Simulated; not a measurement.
# Cr2N: one candidate structure

Aim: relax Cr2N from this start, structure reported for this formula (P-31m, No. 162), and see where it ends.

Computed with an electronic-structure code (DFT PBE, scalar-relativistic, plane waves, PAW, unless a step's input says otherwise).

### Step 1. The starting structure

Symmetry: P-31m, No. 162, trigonal system. The conventional cell has a = 4.811 Å, b = 4.811 Å, c = 4.477 Å, α = 90.00°, β = 90.00°, γ = 120.00°. Around Cr (site symmetry m) lie 3 N at 1.95 to 1.96 Å. N (site symmetry 32) is surrounded by 6 Cr at 1.96 Å. Around N (site symmetry -3m) lie 6 Cr at 1.95 Å.

Structure file:

```xyz
9
Lattice="4.8110 0.0000 0.0000 -2.4055 4.1665 0.0000 0.0000 0.0000 4.4774" Properties=species:S:1:pos:R:3 pbc="T T T"
Cr    1.6023    0.0000    1.1153
Cr   -0.8012    1.3876    1.1153
Cr    1.6044    2.7788    1.1153
Cr   -1.6044    2.7788    3.3621
Cr    3.2087    0.0000    3.3621
Cr    0.8012    1.3876    3.3621
N     0.0000    2.7776    2.2387
N     2.4055    1.3888    2.2387
N     0.0000    0.0000    0.0000
```

### Step 2. Probe: one point at the start

Contents of input.yaml:

```yaml
crystal:
  lattice:
    - [4.8110269321, 0.0, 0.0]
    - [-2.405513466, 4.1664715414, 0.0]
    - [0.0, 0.0, 4.47738]
  atoms:
    - { symbol: Cr, position: [0.33305, 0.0, 0.2491], spin: 3.0 }
    - { symbol: Cr, position: [0.0, 0.33305, 0.2491], spin: 3.0 }
    - { symbol: Cr, position: [0.66695, 0.66695, 0.2491], spin: 3.0 }
    - { symbol: Cr, position: [0.0, 0.66695, 0.7509], spin: 3.0 }
    - { symbol: Cr, position: [0.66695, 0.0, 0.7509], spin: 3.0 }
    - { symbol: Cr, position: [0.33305, 0.33305, 0.7509], spin: 3.0 }
    - { symbol: "N", position: [0.3333333333, 0.6666666667, 0.5] }
    - { symbol: "N", position: [0.6666666667, 0.3333333333, 0.5] }
    - { symbol: "N", position: [0.0, 0.0, 0.0] }
basis:
  ecutwfc: 420
kpoints:
  mp_grid: { grid: [6, 6, 4] }
hamiltonian:
  xc: pbe
scf:
  occupations: { method: gaussian, width: 0.1 }
  lower_state_search: "off"
output:
  forces: true
  stress: true
  eigenvalues: true
  populations: true
magnetization:
  spin_polarized: true
```

On the command line:

```bash
$ dft run input.yaml --threads 1 --pin off --max-ram 2560MiB --backend cpu --events-out ev --progress --plain --runs-dir out
```

The program printed, shortened:

```text
Warning: RAYON_NUM_THREADS=1 ignored (pool sized by the plan → 1); use --threads N
[...]
Pseudopotentials: kind: paw
Pseudopotential: Cr, paw, valence charge 14, recommended cutoff 420 eV (normal), Cr.paw
Pseudopotential: N, paw, valence charge 5, recommended cutoff 420 eV (normal), N.paw
Functional definition: PBE
[...]
Crystal: 9 atoms, lattice volume = 89.749 Å³
Basis set: ecut = 420 eV, 1707 PW (Γ), exchange–correlation on 72×72×60 points (8 copies of the dense FFT grid, shifted against one another)
Bands: 71, of which v1, the nominal top of the filled ones, is band 50 counted from 1 (49 counted from 0)
Symmetry: 12 space group operations
Space group: P-31m (ITA 162), of the structure as read, at distance tolerance 4.5e-5 Å
Magnetic group: BNS 162.73 (UNI 1303), of the structure as read, at distance tolerance 4.5e-5 Å
k-points: 24 of 144
[...]
WARN: the starting moments were not kept: the SCF closed with an absolute magnetisation of 3.4e-5 μB, where they sum to 18 μB in size (6 sites). That is at most 0.1 of that sum. Measured as dr2_m measures the in/out step, that magnetisation stands 1.7e-10 eV from none, at or under the [...]
  atom   4  Cr    -0.21963995     0.38042756    -0.07243373
  atom   5  Cr     0.43927991    -0.00000000    -0.07243373
  atom   6  Cr    -0.21963995    -0.38042756    -0.07243373
  atom   7  N      0.00000000     0.00000000    -0.00000000
  atom   8  N     -0.00000000    -0.00000000     0.00000000
[...]
--- Stress (GPa, compression-positive) ---
       -9.414952       0.000000       0.000000
        0.000000      -9.414952       0.000000
        0.000000       0.000000     -11.120172
  P = ⅓ Tr σ = -9.9834 GPa (-99.834 kbar)
--- Band table (eV; the first three rows and the last of 48) ---
[...]
--- Löwdin populations: 9 sites ---
  site symbol       q [e]    m [muB]
     0     Cr     13.6025    -0.0000
     1     Cr     13.6025    -0.0000
     2     Cr     13.6025    -0.0000
     3     Cr     13.6025    -0.0000
     4     Cr     13.6025    -0.0000
     5     Cr     13.6025    -0.0000
     6      N      5.6214     0.0000
     7      N      5.6214     0.0000
     8      N      5.6049     0.0000
  spilling = 0.005425 (of n_electrons = 99.000000)
```

Wall time 47 s (1 thread of Intel Xeon Platinum 8259CL at 2.50GHz (Skylake/Cascade Lake), shared host); peak memory 0.57 GiB.

Per atom:

```csv
atom,Löwdin electrons
Cr1,13.60
Cr2,13.60
Cr3,13.60
Cr4,13.60
Cr5,13.60
Cr6,13.60
N7,5.62
N8,5.62
N9,5.60
```

The Löwdin counts miss 0.54 of the 99 electrons, which the atomic orbitals do not span, so they are no charges.

The probe gives pressure -10.0 GPa, largest force 0.45 eV/Å, gap on this mesh none (metal). With stress or forces this large, a rough relaxation on a coarse mesh goes ahead of the careful one.

(Part 1 of 3 ends here.)
